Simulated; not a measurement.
# CH₅AlClNO: one molecule under many settings

How do the results and run time of CH₅AlClNO respond when the settings are drawn wide?

Computed with an electronic-structure code, Gaussian basis. Level: the settings change from run to run.

### Step 1. The geometry

An earlier PBE0-D4 in a triple-zeta def2 set relaxation fixed the geometry.

10 atoms, charge 0, spin multiplicity 1.

Atoms are counted from 1 here; the program's logs count them from 0.

Bond lengths: C1–O2 1.398 Å, C1–H6 1.095 Å, C1–H7 1.095 Å, C1–H8 1.096 Å, O2–Al3 1.674 Å, Al3–N4 1.750 Å, Al3–Cl5 2.095 Å, N4–H9 1.006 Å, N4–H10 1.006 Å. Angles: O2–C1–H6 110.0°, O2–C1–H7 110.0°, O2–C1–H8 112.4°, H6–C1–H7 108.0°, H6–C1–H8 108.1°, H7–C1–H8 108.2°, C1–O2–Al3 135.8°, O2–Al3–N4 120.2°, O2–Al3–Cl5 120.1°, N4–Al3–Cl5 119.7°, Al3–N4–H9 124.3°, Al3–N4–H10 124.6°, H9–N4–H10 111.1°.

As a file:

```mol
CH5AlClNO
  3D, bonds by distance, orders not assigned

 10  9  0  0  0  0  0  0  0  0999 V2000
   -0.7873    0.4269    1.7649 C   0  0
   -0.2091   -0.2739    0.7022 O   0  0
    0.3163    0.1052   -0.8415 Al  0  0
    1.0022   -1.1365   -1.8666 N   0  0
    0.1558    2.0685   -1.5547 Cl  0  0
   -1.7683    0.0035    2.0034 H   0  0
   -0.1569    0.3421    2.6558 H   0  0
   -0.9203    1.4916    1.5405 H   0  0
    1.3366   -0.9786   -2.8019 H   0  0
    1.1141   -2.0999   -1.5991 H   0  0
  1  2  8  0
  2  3  8  0
  3  4  8  0
  3  5  8  0
  1  6  8  0
  1  7  8  0
  1  8  8  0
  4  9  8  0
  4 10  8  0
M  END
```

### Step 2. wPBEh/pcseg-2

Options: a grid of angular degree 23.

in.yaml reads:

```yaml
crystal:
  periodic: [false, false, false]
  atoms:
    - {symbol: C, position_ang: [-0.787316, 0.426856, 1.764872]}
    - {symbol: O, position_ang: [-0.209122, -0.273904, 0.702183]}
    - {symbol: Al, position_ang: [0.316317, 0.105243, -0.841511]}
    - {symbol: N, position_ang: [1.002195, -1.136510, -1.866588]}
    - {symbol: Cl, position_ang: [0.155822, 2.068525, -1.554654]}
    - {symbol: H, position_ang: [-1.768338, 0.003487, 2.003417]}
    - {symbol: H, position_ang: [-0.156877, 0.342119, 2.655834]}
    - {symbol: H, position_ang: [-0.920342, 1.491599, 1.540487]}
    - {symbol: H, position_ang: [1.336589, -0.978638, -2.801873]}
    - {symbol: H, position_ang: [1.114071, -2.099877, -1.599066]}
basis:
  gaussian: {orbitals: pcseg-2, final_grid: {core_spheres: 8, valence_spheres: 7, degree: 23}}
hamiltonian: {xc: {name: wPBEh}}
```

Run with:

```console
dft run in.yaml --threads 4 --pin off --events-out ev --progress --plain --max-ram 10444MiB
```

The program printed:

```text
Functional definition: wPBEh
  name "wPBEh"
  cite "Heyd, Scuseria & Ernzerhof, J. Chem. Phys. 118, 8207 (2003) doi:10.1063/1.1564060"
  cite "Krukau, Vydrov, Izmaylov & Scuseria, J. Chem. Phys. 125, 224106 (2006) doi:10.1063/1.2404663"
  cite "Heyd & Scuseria, J. Chem. Phys. 120, 7274 (2004) doi:10.1063/1.1668634"
  cite "Ernzerhof & Perdew, J. Chem. Phys. 109, 3313 (1998) doi:10.1063/1.476928"
  cite "Perdew, Burke & Ernzerhof, Phys. Rev. Lett. 77, 3865 (1996) doi:10.1103/PhysRevLett.77.3865"
  parent pbe
  parameter a = 0.25
  parameter omega = 0.11/bohr
  exchange = wpbe_x - a*pbe_x_sr(omega) + a*exact_x_sr(omega)
  correlation = pbe_c
1273 factors; their error is unknown
95 factors; integrals over basis functions are off by at most 5.0e-7 eV
mean field evaluation 1: about -23756.8293 eV, gradient 8.7e1 eV
mean field evaluation 2: about -23728.3246 eV, gradient 1.4e2 eV
mean field evaluation 4: about -23770.9338 eV, gradient 9.7e0 eV
mean field evaluation 8: about -23771.1134 eV, gradient 2.0e-1 eV
mean field evaluation 16: about -23771.2208 eV, gradient 2.1e-4 eV
mean field -23771.22079514 eV, -873.5762515093 hartree, gradient 6.0e-5 eV, S^2 0.000000; 0 other end points of the search recorded, 0 dependent functions left out
reference -23771.22084616 eV, -873.5762533842 hartree; 28, 28 occupied and 200, 200 virtual orbitals, 1273 factors
Total energy: -23771.22084616 eV, -873.5762533842 hartree
```

It took 2 s on 4 threads of Arm Neoverse V1, shared host; peak memory 0.43 GiB.

### Step 3. r2SCANh/def2-SVP

This run has D3(BJ) dispersion.

in.yaml, as its differences from that of step 2:

```diff
@@ -14,3 +14,4 @@
 basis:
-  gaussian: {orbitals: pcseg-2, final_grid: {core_spheres: 8, valence_spheres: 7, degree: 23}}
-hamiltonian: {xc: {name: wPBEh}}
+  gaussian: {orbitals: def2-SVP}
+hamiltonian: {xc: {name: r2SCANh}, dispersion: d3bj}
+output: {forces: true}
```

Same command.

The program printed, shortened:

```text
Warning: the engine holds no damping parameters fitted to this dispersion correction and functional, so the run takes those fitted to r2scanh beside the three-body term, which d3bj leaves out (hamiltonian.dispersion, under Limitations)
Functional definition: r2SCANh
  name "r2SCANh"
  cite "Bursch, Neugebauer, Ehlert & Grimme, J. Chem. Phys. 156, 134105 (2022) doi:10.1063/5.0086040"
  cite "Furness, Kaplan, Ning, Perdew & Sun, J. Phys. Chem. Lett. 11, 8208 (2020) doi:10.1021/acs.jpclett.0c02405"
  cite "Furness, Kaplan, Ning, Perdew & Sun, J. Phys. Chem. Lett. 11, 9248 (2020) doi:10.1021/acs.jpclett.0c03077"
  parent r2scan
[...]
994 factors; integrals over basis functions are off by at most 1.5e-3 eV
[...]
mean field -23765.46608651 eV, -873.3647698678 hartree, gradient 5.2e-5 eV, S^2 0.000000; 0 other end points of the search recorded, 0 dependent functions left out
[...]
reference -23765.46609689 eV, -873.3647702491 hartree; 28, 28 occupied and 75, 75 virtual orbitals, 994 factors
Total energy: -23765.52529074 eV, -873.3669455832 hartree
Atom 0 at    -0.787316     0.426856     1.764872 Å, force     0.155248    -0.244679    -0.251140 eV/Å
Atom 1 at    -0.209122    -0.273904     0.702183 Å, force    -0.140006     0.035518     0.333204 eV/Å
Atom 2 at     0.316317     0.105243    -0.841511 Å, force     0.110105    -0.034402    -0.259618 eV/Å
Atom 3 at     1.002195    -1.136510    -1.866588 Å, force    -0.109540     0.219603     0.151712 eV/Å
Atom 4 at     0.155822     2.068525    -1.554654 Å, force    -0.013822     0.129584    -0.037597 eV/Å
Atom 5 at    -1.768338     0.003487     2.003417 Å, force    -0.226206    -0.067519     0.098872 eV/Å
Atom 6 at    -0.156877     0.342119     2.655834 Å, force     0.105350     0.002942     0.232972 eV/Å
Atom 7 at    -0.920342     1.491599     1.540487 Å, force    -0.041376     0.251617    -0.030218 eV/Å
Atom 8 at     1.336589    -0.978638    -2.801873 Å, force     0.110978    -0.010522    -0.274391 eV/Å
Atom 9 at     1.114071    -2.099877    -1.599066 Å, force     0.049269    -0.282142     0.036205 eV/Å
Dipole moment:     0.053996    -0.286793     0.027203 e Å
```

It took 2.4 s on 4 threads of Arm Neoverse V1, shared host.

Largest force 0.383 eV/Å, dipole 1.41 D.

### Step 4. r2SCAN50/pcseg-2

This run has a grid of angular degree 11, D3(BJ) with three-body dispersion.

in.yaml, as its differences from that of step 3:

```diff
@@ -14,4 +14,3 @@
 basis:
-  gaussian: {orbitals: def2-SVP}
-hamiltonian: {xc: {name: r2SCANh}, dispersion: d3bj}
-output: {forces: true}
+  gaussian: {orbitals: pcseg-2, final_grid: {core_spheres: 5, valence_spheres: 4, degree: 11}}
+hamiltonian: {xc: {name: r2SCAN50}, dispersion: d3bjatm}
```

Same command.

The program printed, shortened:

```text
Functional definition: r2SCAN50
  name "r2SCAN50"
  cite "Bursch, Neugebauer, Ehlert & Grimme, J. Chem. Phys. 156, 134105 (2022) doi:10.1063/5.0086040"
  cite "Furness, Kaplan, Ning, Perdew & Sun, J. Phys. Chem. Lett. 11, 8208 (2020) doi:10.1021/acs.jpclett.0c02405"
  cite "Furness, Kaplan, Ning, Perdew & Sun, J. Phys. Chem. Lett. 11, 9248 (2020) doi:10.1021/acs.jpclett.0c03077"
  parent r2scan
[...]
1397 factors; their error is unknown
[...]
mean field -23776.62743964 eV, -873.7749420300 hartree, gradient 2.9e-5 eV, S^2 0.000000; 0 other end points of the search recorded, 0 dependent functions left out
reference -23776.62744573 eV, -873.7749422536 hartree; 28, 28 occupied and 200, 200 virtual orbitals, 1397 factors
Total energy: -23776.70044198 eV, -873.7776248165 hartree
```

Run time: 2.3 s. Hardware: 4 threads of Arm Neoverse V1, shared host; peak memory 0.42 GiB.

### Step 5. PBE0/ANO-RCC-VTZP

Options: coordinates scaled by 0.92, finite nuclei.

in.yaml reads:

```yaml
crystal:
  periodic: [false, false, false]
  atoms:
    - {symbol: C, position_ang: [-0.724331, 0.392708, 1.623682]}
    - {symbol: O, position_ang: [-0.192392, -0.251992, 0.646008]}
    - {symbol: Al, position_ang: [0.291012, 0.096823, -0.774190]}
    - {symbol: N, position_ang: [0.922020, -1.045590, -1.717261]}
    - {symbol: Cl, position_ang: [0.143357, 1.903043, -1.430282]}
    - {symbol: H, position_ang: [-1.626871, 0.003208, 1.843144]}
    - {symbol: H, position_ang: [-0.144327, 0.314749, 2.443367]}
    - {symbol: H, position_ang: [-0.846714, 1.372271, 1.417248]}
    - {symbol: H, position_ang: [1.229662, -0.900347, -2.577723]}
    - {symbol: H, position_ang: [1.024945, -1.931887, -1.471141]}
basis:
  gaussian: {orbitals: ANO-RCC-VTZP, nuclear_model: gaussian}
hamiltonian: {xc: {name: PBE0}}
output: {forces: true}
```

Same command.

The program printed, shortened:

```text
Functional definition: PBE0
  name "PBE0"
  cite "Adamo & Barone, J. Chem. Phys. 110, 6158 (1999) doi:10.1063/1.478522"
  cite "Perdew, Burke & Ernzerhof, Phys. Rev. Lett. 77, 3865 (1996) doi:10.1103/PhysRevLett.77.3865"
  parent pbe
[...]
1720 factors; their error is unknown
[...]
mean field -23821.09018539 eV, -875.4089177982 hartree, gradient 2.5e-5 eV, S^2 0.000000; 0 other end points of the search recorded, 0 dependent functions left out
[...]
reference -23821.09023703 eV, -875.4089196961 hartree; 28, 28 occupied and 200, 200 virtual orbitals, 1720 factors
Total energy: -23821.09023703 eV, -875.4089196961 hartree
Relativity: scalar
Atom 0 at    -0.724331     0.392708     1.623682 Å, force    -0.642456     0.468587     1.360156 eV/Å
Atom 1 at    -0.192392    -0.251992     0.646008 Å, force     0.592430    -3.916701     0.726403 eV/Å
Atom 2 at     0.291012     0.096823    -0.774190 Å, force     0.172471     1.203528    -1.122323 eV/Å
Atom 3 at     0.922020    -1.045590    -1.717261 Å, force     0.066346    -0.127422    -0.097596 eV/Å
Atom 4 at     0.143357     1.903043    -1.430282 Å, force    -0.334416     3.998854    -1.432348 eV/Å
Atom 5 at    -1.626871     0.003208     1.843144 Å, force    -3.486740    -1.270188     1.109239 eV/Å
Atom 6 at    -0.144327     0.314749     2.443367 Å, force     1.983452    -0.117682     3.326768 eV/Å
Atom 7 at    -0.846714     1.372271     1.417248 Å, force    -0.560303     3.751636    -0.565499 eV/Å
Atom 8 at     1.229662    -0.900347    -2.577723 Å, force     1.637586     0.674026    -4.523723 eV/Å
Atom 9 at     1.024945    -1.931887    -1.471141 Å, force     0.571631    -4.664639     1.218923 eV/Å
Dipole moment:     0.052158    -0.235303     0.002228 e Å
```

It took 9 s on 4 threads of Arm Neoverse V1, shared host; peak memory 0.91 GiB.

Largest force 4.858 eV/Å, dipole 1.16 D.

### Step 6. HSE06/cc-pVTZ-DK

Set apart from the defaults: charge -1, multiplicity 2, D4 dispersion.

in.yaml reads:

```yaml
crystal:
  periodic: [false, false, false]
  atoms:
    - {symbol: C, position_ang: [-0.787316, 0.426856, 1.764872]}
    - {symbol: O, position_ang: [-0.209122, -0.273904, 0.702183]}
    - {symbol: Al, position_ang: [0.316317, 0.105243, -0.841511]}
    - {symbol: N, position_ang: [1.002195, -1.136510, -1.866588]}
    - {symbol: Cl, position_ang: [0.155822, 2.068525, -1.554654]}
    - {symbol: H, position_ang: [-1.768338, 0.003487, 2.003417]}
    - {symbol: H, position_ang: [-0.156877, 0.342119, 2.655834]}
    - {symbol: H, position_ang: [-0.920342, 1.491599, 1.540487]}
    - {symbol: H, position_ang: [1.336589, -0.978638, -2.801873]}
    - {symbol: H, position_ang: [1.114071, -2.099877, -1.599066]}
basis:
  gaussian: {orbitals: cc-pVTZ-DK}
total_charge: -1
magnetization: {spin_polarized: true, initial_magnetization: 1}
hamiltonian: {xc: {name: HSE06}, dispersion: d4}
output: {forces: true}
```

The command is unchanged.

The program printed:

```text
Functional definition: HSE06
  name "HSE06"
  cite "Heyd, Scuseria & Ernzerhof, J. Chem. Phys. 118, 8207 (2003) doi:10.1063/1.1564060"
  cite "Krukau, Vydrov, Izmaylov & Scuseria, J. Chem. Phys. 125, 224106 (2006) doi:10.1063/1.2404663"
  cite "Heyd & Scuseria, J. Chem. Phys. 120, 7274 (2004) doi:10.1063/1.1668634"
  cite "Ernzerhof & Perdew, J. Chem. Phys. 109, 3313 (1998) doi:10.1063/1.476928"
  cite "Perdew, Burke & Ernzerhof, Phys. Rev. Lett. 77, 3865 (1996) doi:10.1103/PhysRevLett.77.3865"
  parent pbe
  parameter a = 0.25
  parameter omega = 0.11/bohr
  # The whole range is PBE's own exchange, as in plane waves. The composition of these papers is wPBEh.
  exchange = pbe_x - a*pbe_x_sr(omega) + a*exact_x_sr(omega)
  correlation = pbe_c
1412 factors; their error is unknown
114 factors; integrals over basis functions are off by at most 4.6e-7 eV
mean field evaluation 1: about -23813.7028 eV, gradient 4.2e1 eV
mean field evaluation 2: about -23793.9341 eV, gradient 7.3e1 eV
mean field evaluation 4: about -23820.5418 eV, gradient 6.2e0 eV
mean field evaluation 8: about -23820.7149 eV, gradient 1.4e-1 eV
mean field evaluation 16: about -23820.8393 eV, gradient 3.1e-4 eV
mean field evaluation 32: about -23820.3898 eV, gradient 1.6e0 eV
mean field -23820.83934713 eV, -875.3996996622 hartree, gradient 3.5e-5 eV, S^2 0.753908; 4 other end points of the search recorded, 0 dependent functions left out
the calculation of the forces begins
reference -23820.83939628 eV, -875.3997014684 hartree; 29, 28 occupied and 199, 200 virtual orbitals, 1412 factors
Total energy: -23821.01907624 eV, -875.4063045852 hartree
Relativity: scalar
Atom 0 at    -0.787316     0.426856     1.764872 Å, force     0.277632    -0.341758    -0.504677 eV/Å
Atom 1 at    -0.209122    -0.273904     0.702183 Å, force    -0.667075    -0.258146     1.834313 eV/Å
Atom 2 at     0.316317     0.105243    -0.841511 Å, force     0.146710    -0.353705    -0.176257 eV/Å
Atom 3 at     1.002195    -1.136510    -1.866588 Å, force     0.320918    -0.589614    -0.472768 eV/Å
Atom 4 at     0.155822     2.068525    -1.554654 Å, force    -0.135668     1.701797    -0.625157 eV/Å
Atom 5 at    -1.768338     0.003487     2.003417 Å, force    -0.146408     0.005092     0.065857 eV/Å
Atom 6 at    -0.156877     0.342119     2.655834 Å, force     0.048787     0.046952     0.146544 eV/Å
Atom 7 at    -0.920342     1.491599     1.540487 Å, force    -0.024883     0.110615     0.003474 eV/Å
Atom 8 at     1.336589    -0.978638    -2.801873 Å, force     0.124844     0.013503    -0.323073 eV/Å
Atom 9 at     1.114071    -2.099877    -1.599066 Å, force     0.055143    -0.334736     0.051745 eV/Å
Dipole moment:    -0.140009     0.083154     0.309136 e Å
```

Run time: 11 s. Hardware: 4 threads of Arm Neoverse V1, shared host; peak memory 0.89 GiB.

Largest force 1.969 eV/Å, ⟨S²⟩ 0.754.

[end of part 1 of 2]
